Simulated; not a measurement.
# CdPbS2: equation of state with LDA

CdPbS2:

```
Pb Cd S
1.0
     2.03929    1.17738    6.62259
    -2.03929    1.17738    6.62259
     0.00000   -2.35477    6.62259
Pb Cd S
1 1 2
Direct
  0.50000 0.50000 0.50000
  0.00000 0.00000 0.00000
  0.25872 0.25872 0.25872
  0.74128 0.74128 0.74128
```

The cell comes from a database or a generator and needn't be the stable form of this composition.

```
Program             : unnamed code
Task                : equation of state
Functional          : LDA
Potentials or basis : all-electron LAPW, scalar-relativistic
Basis error allowed : 0.002 eV/atom
k mesh              : 8 × 8 × 8
Occupations         : fermi-dirac, width 0.05 eV
Spin                : no spin polarisation
```

| Property | Result |
| --- | --- |
| Equilibrium volume | 21.85 Å³/atom (rough: see the caveat) |
| Bulk modulus at fixed shape and positions | 78 GPa (rough) |

Energy against volume, from the lowest point:
```csv
volume (Å³/atom),energy (meV/atom)
22.420,0.00
22.897,7.70
23.374,19.29
23.851,34.31
24.329,52.35
24.806,73.10
25.283,96.22
```

All runs of the series together: 83 s on 2 threads of Intel(R) Xeon(R) 6975P-C (Granite Rapids) (shared host).

Caveat: the minimum lies near or beyond the end of the volumes run; the cell was scaled at fixed shape and fractional positions, which overstates the stiffness of a crystal with free parameters, most of all of layers and chains. Spin-orbit coupling is left out, which matters for the levels of Pb.
